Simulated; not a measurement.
# ZrIn (R-3m): convergence with k mesh

Aim: find how far k mesh must go before the results for ZrIn settle, at r2SCAN. This setting moves, with any that are tied to it; all else stays.

All numbers are computed with an electronic-structure code; they aren't measurements. Logs are shortened: lines on timing, memory, paths and dates and some standing lists are left out, and cuts for length are marked.

**1. The structure**

The structure is trigonal, space group R-3m (No. 166). Conventional cell: a = 3.237 Å, b = 3.237 Å, c = 15.365 Å, α = 90.00°, β = 90.00°, γ = 120.00°. In (site symmetry -3m) has 6 Zr at 3.17 Å and 6 In at 3.24 Å as nearest neighbours. Zr (site symmetry -3m) is surrounded by 6 In at 3.17 Å and 6 Zr at 3.24 Å.

The cell comes from a database or a generator and needn't be the stable form of this composition.

**2. With k mesh 3 × 3 × 3**

Input file input.yaml:

```yaml
crystal:
  lattice:
    - [1.6183000722, 0.9343259823, 5.1215826104]
    - [-1.6183000722, 0.9343259823, 5.1215826104]
    - [0.0, -1.8686519646, 5.1215826104]
  atoms:
    - { symbol: In, position: [0.0, 0.0, 0.0] }
    - { symbol: Zr, position: [0.5, 0.5, 0.5] }
hamiltonian:
  xc: r2scan
  pseudopotentials: { kind: nc }
kpoints:
  mp_grid: { grid: [3, 3, 3] }
scf:
  occupations: { method: gaussian, width: 0.05 }
output:
  forces: true
  stress: true
  eigenvalues: true
```

Potentials or basis: NC.

Launch:

```console
$ dft run input.yaml --threads 2 --pin off --max-ram 5632MiB --backend cpu --events-out ev --progress --plain --runs-dir out
```

Run time: 4 s. Hardware: 2 threads of Arm Neoverse V2, shared host; peak memory 0.71 GiB.

What came out:

```yaml
Free_energy: -3478.8556 eV
Pressure: -2.8 GPa
Band_gap_on_the_k_mesh: none (metal or under the smearing width)
```

**3. With k mesh 4 × 4 × 4**

input.yaml: that of step 2 with these lines changed.

```diff
@@ -12,3 +12,3 @@
 kpoints:
-  mp_grid: { grid: [3, 3, 3] }
+  mp_grid: { grid: [4, 4, 4] }
 scf:
```

Potentials or basis: NC.

Launch:

```console
$ dft run input.yaml --threads 2 --pin off --max-ram 5632MiB --backend cpu --events-out ev --progress --plain --runs-dir out
```

It took 5.4 s on 2 threads of Arm Neoverse V2, shared host; peak memory 0.75 GiB.

What came out:

```
Free energy            : -3478.8238 eV
Pressure               : -2.0 GPa
Band gap on the k mesh : none (metal or under the smearing width)
```

**4. With k mesh 5 × 5 × 5**

input.yaml: that of step 3 with these lines changed.

```diff
@@ -12,3 +12,3 @@
 kpoints:
-  mp_grid: { grid: [4, 4, 4] }
+  mp_grid: { grid: [5, 5, 5] }
 scf:
```

Launch:

```console
$ dft run input.yaml --threads 2 --pin off --max-ram 5632MiB --backend cpu --events-out ev --progress --plain --runs-dir out
```

Run time: 6.4 s. Hardware: 2 threads of Arm Neoverse V2, shared host; peak memory 0.78 GiB.

What came out:

| Property | Result |
| --- | --- |
| Free energy | -3478.8974 eV |
| Pressure | -1.0 GPa |
| Band gap on the k mesh | none (metal or under the smearing width) |

**5. With k mesh 6 × 6 × 6**

input.yaml: that of step 4 with these lines changed.

```diff
@@ -12,3 +12,3 @@
 kpoints:
-  mp_grid: { grid: [5, 5, 5] }
+  mp_grid: { grid: [6, 6, 6] }
 scf:
```

Launch:

```console
$ dft run input.yaml --threads 2 --pin off --max-ram 5632MiB --backend cpu --events-out ev --progress --plain --runs-dir out
```

Wall time 10 s (2 threads of Arm Neoverse V2, shared host); peak memory 0.82 GiB.

What came out:

| Quantity | Value |
| --- | --- |
| Free energy | -3478.9180 eV |
| Pressure | -1.4 GPa |
| Band gap on the k mesh | none (metal or under the smearing width) |

**6. With k mesh 7 × 7 × 7**

input.yaml: that of step 5 with these lines changed.

```diff
@@ -12,3 +12,3 @@
 kpoints:
-  mp_grid: { grid: [6, 6, 6] }
+  mp_grid: { grid: [7, 7, 7] }
 scf:
```

Potentials or basis: NC.

Launch:

```console
$ dft run input.yaml --threads 2 --pin off --max-ram 5632MiB --backend cpu --events-out ev --progress --plain --runs-dir out
```

Run time: 11 s. Hardware: 2 threads of Arm Neoverse V2, shared host; peak memory 0.83 GiB.

The run converged. Its results:

- Free energy: -3478.8866 eV
- Pressure: -1.1 GPa
- Band gap on the k mesh: none (metal or under the smearing width)

**7. With k mesh 9 × 9 × 9**

input.yaml: that of step 6 with these lines changed.

```diff
@@ -12,3 +12,3 @@
 kpoints:
-  mp_grid: { grid: [7, 7, 7] }
+  mp_grid: { grid: [9, 9, 9] }
 scf:
```

Launch:

```console
$ dft run input.yaml --threads 2 --pin off --max-ram 5632MiB --backend cpu --events-out ev --progress --plain --runs-dir out
```

Run time: 20 s. Hardware: 2 threads of Arm Neoverse V2, shared host; peak memory 0.9 GiB.

It converged, with:

* Free energy: -3478.9045 eV
* Pressure: -1.4 GPa
* Band gap on the k mesh: none (metal or under the smearing width)

**8. With k mesh 11 × 11 × 11**

input.yaml: that of step 7 with these lines changed.

```diff
@@ -12,3 +12,3 @@
 kpoints:
-  mp_grid: { grid: [9, 9, 9] }
+  mp_grid: { grid: [11, 11, 11] }
 scf:
```

Launch:

```console
$ dft run input.yaml --threads 2 --pin off --max-ram 5632MiB --backend cpu --events-out ev --progress --plain --runs-dir out
```

Wall time 34 s (2 threads of Arm Neoverse V2, shared host); peak memory 1 GiB.

Results (log left out):

```
Free energy            : -3478.9072 eV
Pressure               : -1.3 GPa
Band gap on the k mesh : none (metal or under the smearing width)
```

**9. With k mesh 13 × 13 × 13**

input.yaml: that of step 8 with these lines changed.

```diff
@@ -12,3 +12,3 @@
 kpoints:
-  mp_grid: { grid: [11, 11, 11] }
+  mp_grid: { grid: [13, 13, 13] }
 scf:
```

Potentials or basis: NC.

Launch:

```console
$ dft run input.yaml --threads 2 --pin off --max-ram 5632MiB --backend cpu --events-out ev --progress --plain --runs-dir out
```

Run time: 52 s. Hardware: 2 threads of Arm Neoverse V2, shared host; peak memory 1.1 GiB.

It converged, with:

```yaml
Free_energy: -3478.9049 eV
Pressure: -1.4 GPa
Band_gap_on_the_k_mesh: none (metal or under the smearing width)
```

**10. With k mesh 16 × 16 × 16**

input.yaml: that of step 9 with these lines changed.

```diff
@@ -12,3 +12,3 @@
 kpoints:
-  mp_grid: { grid: [13, 13, 13] }
+  mp_grid: { grid: [16, 16, 16] }
 scf:
```

Potentials or basis: NC.

Launch:

```console
$ dft run input.yaml --threads 2 --pin off --max-ram 5632MiB --backend cpu --events-out ev --progress --plain --runs-dir out
```

Standard output:

```text
Warning: RAYON_NUM_THREADS=2 ignored (pool sized by the plan → 2); use --threads N
basis.fft_grid_basis auto: the FFT boxes are laid along the combinations [[1, 0, -1], [0, 1, -1], [0, 0, 1]] of the cell's own vectors, 3.237, 3.237 and 5.452 Å long. The dense box has 40×40×64 points. Along the cell's own vectors, as sized, it would have 64×64×64, 2.56 times as many. Of the 12 symmetry operations that the crystal satisfies within crystal.symmetry.tolerance (time reversal apart; of a slab, those that keep its plane) the dense box along the cell's own vectors carries 12, and the one as laid loses 8 of those. basis.fft_grid_basis: typed keeps the cell's own vectors: state it where this run's energies or levels are differenced outside the engine with another run's, or held beside a run that keeps those vectors.
Engine: dft, aarch64-unknown-linux-gnu
Pseudopotentials: kind: nc
Pseudopotential: In, nc, valence charge 13, recommended cutoff 1220 eV (normal), In.nc.paw
Pseudopotential: Zr, nc, valence charge 12, recommended cutoff 1150 eV (normal), Zr.nc.paw
Functional definition: r2SCAN
  parameter k0 = 0.174
  parameter k1 = 0.065
  parameter a1 = 4.9479
  exchange = r2scan_x(k0 = k0, k1 = k1, a1 = a1)
  correlation = r2scan_c
Crystal: 2 atoms, lattice volume = 46.464 Å³
Basis set: ecut = 1220 eV, 4487 PW (Γ), FFT grids on a1−a3, a2−a3, a3, exchange–correlation on 160×160×256 points (64 copies of the dense FFT grid, shifted against one another)
Bands: 17, of which v1, the nominal top of the filled ones, is band 13 counted from 1 (12 counted from 0)
Symmetry: 12 space group operations
Space group: R-3m (ITA 166), of the structure as read, at distance tolerance 3.6e-5 Å
k-points: 417 of 4096
Non-local potential: In, projectors of the file, l = 0: 3, l = 1: 3, l = 2: 2, l = 3: 1
Non-local potential: Zr, projectors of the file, l = 0: 2, l = 1: 2, l = 2: 2, l = 3: 1
Initial density: superposition of atomic densities (chi_scale 0.1, normalization cell, long waves kept (reshape's long-wave potential 0.00 eV rms))
Initial wavefunctions: pseudopotential atomic-orbital guess
Functional: x = r2scan, c = r2scan; τ floored in thin density (d = 2e-4 eV/Å³)
SCF iter   1: F=—  HF=-3480.148175 eV  |F-HF|=—  |Δ(HF+E_count)|=         —  Δρ=5.58e-2  dr2=5.80e0  dr2_τ=9.84e-1  ethr=3.10e-3  ⟨swp⟩=10.8  Hψ=56363  notcnv=0
preconditioner: auto → Kerker (q_TF=auto, 2.461 Å⁻¹)  [metal: Δε(μ)=0.004 eV  Ē_g=10.903 eV  σ=0.050 eV  W_gap=0.04  n_scr=16 (ndim 8)  ℏωp=22.5 eV  f_vac=0.000  D(μ)=2.03/eV (n_scr^D=22)]
SCF iter   2: F=—  HF=-3479.182383 eV  |F-HF|=—  |Δ(HF+E_count)|=   9.66e-1  Δρ=2.89e-2  dr2=1.66e0  dr2_τ=4.58e-1  ethr=3.10e-3  ⟨swp⟩=4.6  Hψ=18344  notcnv=0  defer=120
SCF iter   3: F=—  HF=-3478.922467 eV  |F-HF|=—  |Δ(HF+E_count)|=   2.60e-1  Δρ=8.19e-3  dr2=8.34e-2  dr2_τ=3.59e-2  ethr=3.10e-3  ⟨swp⟩=5.1  Hψ=16733  notcnv=0  defer=129
SCF iter   4: F=—  HF=-3478.904999 eV  |F-HF|=—  |Δ(HF+E_count)|=   1.75e-2  Δρ=1.47e-3  dr2=9.78e-4  dr2_τ=8.74e-4  ethr=3.34e-4  ⟨swp⟩=5.0  Hψ=20633  notcnv=0  defer=141
SCF iter   5: F=—  HF=-3478.905490 eV  |F-HF|=—  |Δ(HF+E_count)|=   4.92e-4  Δρ=5.04e-4  dr2=1.08e-4  dr2_τ=6.08e-5  ethr=3.91e-6  ⟨swp⟩=4.1  Hψ=16743  notcnv=0  defer=139
SCF iter   6: F=—  HF=-3478.905526 eV  |F-HF|=—  |Δ(HF+E_count)|=   3.62e-5  Δρ=1.56e-4  dr2=7.55e-6  dr2_τ=3.83e-5  ethr=4.31e-7  ⟨swp⟩=3.5  Hψ=14613  notcnv=0  defer=139
SCF iter   7: F=—  HF=-3478.905607 eV  |F-HF|=—  |Δ(HF+E_count)|=   8.11e-5  Δρ=5.69e-5  dr2=8.66e-7  dr2_τ=3.63e-7  ethr=3.02e-8  ⟨swp⟩=3.9  Hψ=16638  notcnv=0  defer=139
SCF iter   8: F=—  HF=-3478.905608 eV  |F-HF|=—  |Δ(HF+E_count)|=   5.09e-7  Δρ=2.96e-5  dr2=2.06e-7  dr2_τ=5.64e-7  ethr=4.00e-10  ⟨swp⟩=18.4  Hψ=61490  notcnv=0
SCF iter   9: F=-3478.905608 eV  HF=-3478.905608 eV  |F-HF|=8.99e-10  |Δ(HF+E_count)|=   5.76e-8  Δρ=2.49e-6  dr2=2.93e-9  dr2_τ=7.18e-9  ethr=4.00e-10  ⟨swp⟩=8.8  Hψ=36441  notcnv=0
SCF 1 converged in 9 iterations: F = -3478.905608 eV  dr2 = 2.93e-9
SCF converged after 9 iterations
Free energy (F): -3478.905608 eV
Harris-Foulkes:  -3478.905608 eV  (|F-HF|=8.99e-10)
Internal energy: -3478.903473 eV  (E = F + TS)
E sigma→0 (E₀):  -3478.904540 eV
Entropy (-TS):   -0.002135 eV (-1.068 meV/atom)
Fermi energy:    12.911636 eV
--- Per-component energies (eV) ---
  E_band       = -112.495853
  E_kinetic    = 1630.529043
  E_local      = -2148.834331  (includes V_loc(G=0)·N_el)
  E_nonlocal   = -132.797176
  E_hartree    = 556.184624
  E_xc         = -1105.352917
  E_vxc        = -624.247876  (∫ρ·V_xc dr)
  E_vtau       = 50.485241  (kinetic-family band-sum trace: ∫τ·v_τ [+ j·A + Jᵃ·Aᵃ] dr)
  E_ewald      = -2278.632715
  E_smearing   = -0.002135  (= −TS)
  E_closure    = 0.000000  (closes the sum)
  Σ components = -3478.905608   (vs F -3478.905608, Δ=0.00e0)
--- Forces (eV/Å), atoms counted from 1 ---
  atom   1  In     0.00000000    -0.00000000     0.00000000
  atom   2  Zr    -0.00000000    -0.00000000    -0.00000000
  max |Σ_I F_I| component: 8.29e-30 eV/Å
--- Stress (GPa, compression-positive) ---
       -1.355278       0.000000       0.000000
        0.000000      -1.355278      -0.000000
        0.000000      -0.000000      -1.412073
  P = ⅓ Tr σ = -1.3742 GPa (-13.742 kbar)
--- Band table (eV; the first three rows and the last of 417) ---
  k-point 0: bands = ["-37.6650", "-15.1163", "-14.5851", "-14.5851", "-1.9987", "-1.9987", "-1.9835", "-1.7037", "-1.7037", "3.7762", "10.3701", "11.2496", "14.3297", "14.3297", "16.4826", "16.4826", "17.9576"]
  k-point 1: bands = ["-37.6617", "-15.1122", "-14.6134", "-14.5915", "-2.0042", "-1.9845", "-1.9713", "-1.7131", "-1.7054", "3.8669", "10.4548", "11.2662", "14.1968", "14.4311", "16.4118", "16.4722", "17.9675"]
  k-point 2: bands = ["-37.6520", "-15.1007", "-14.6933", "-14.6095", "-2.0230", "-1.9438", "-1.9340", "-1.7396", "-1.7104", "4.1383", "10.6538", "11.3525", "13.8590", "14.7306", "16.2160", "16.4054", "18.0296"]
  k-point 416: bands = ["-37.6648", "-15.1269", "-14.5857", "-14.5857", "-1.9955", "-1.9955", "-1.9732", "-1.6977", "-1.6977", "4.6791", "7.7115", "12.1496", "14.2219", "14.2219", "16.3554", "16.3554", "20.6060"]
```

Wall time 92 s (2 threads of Arm Neoverse V2, shared host); peak memory 1.4 GiB.

Results:

| Property | Result |
| --- | --- |
| Free energy | -3478.9056 eV |
| Pressure | -1.4 GPa |
| Band gap on the k mesh | none (metal or under the smearing width) |

**11. The series at a glance**

| k mesh | energy less the tightest run, at zero smearing (meV/atom) | pressure (GPa) | SCF cycles | CPU time (s) | peak memory (GiB) |
| --- | --- | --- | --- | --- | --- |
| 3 × 3 × 3 | 26.67 | -2.81 | 9 | 7.7 | 0.71 |
| 4 × 4 × 4 | 40.77 | -2.01 | 9 | 10 | 0.75 |
| 5 × 5 × 5 | 4.12 | -0.99 | 8 | 13 | 0.78 |
| 6 × 6 × 6 | -5.82 | -1.42 | 8 | 20 | 0.82 |
| 7 × 7 × 7 | 10.09 | -1.11 | 9 | 22 | 0.83 |
| 9 × 9 × 9 | 0.62 | -1.42 | 8 | 39 | 0.9 |
| 11 × 11 × 11 | -0.87 | -1.30 | 9 | 67 | 1 |
| 13 × 13 × 13 | 0.28 | -1.39 | 9 | 100 | 1.1 |
| 16 × 16 × 16 | 0.00 | -1.37 | 9 | 180 | 1.4 |

Against the tightest run, the energy stays within 1 meV/atom from 9 × 9 × 9 on; the pressure stays within 0.1 GPa from 9 × 9 × 9 on. Meshes of other sizes hit other points, so gaps and Fermi surfaces needn't settle smoothly. The tightest run that finished is the yardstick and may itself not be fully converged.

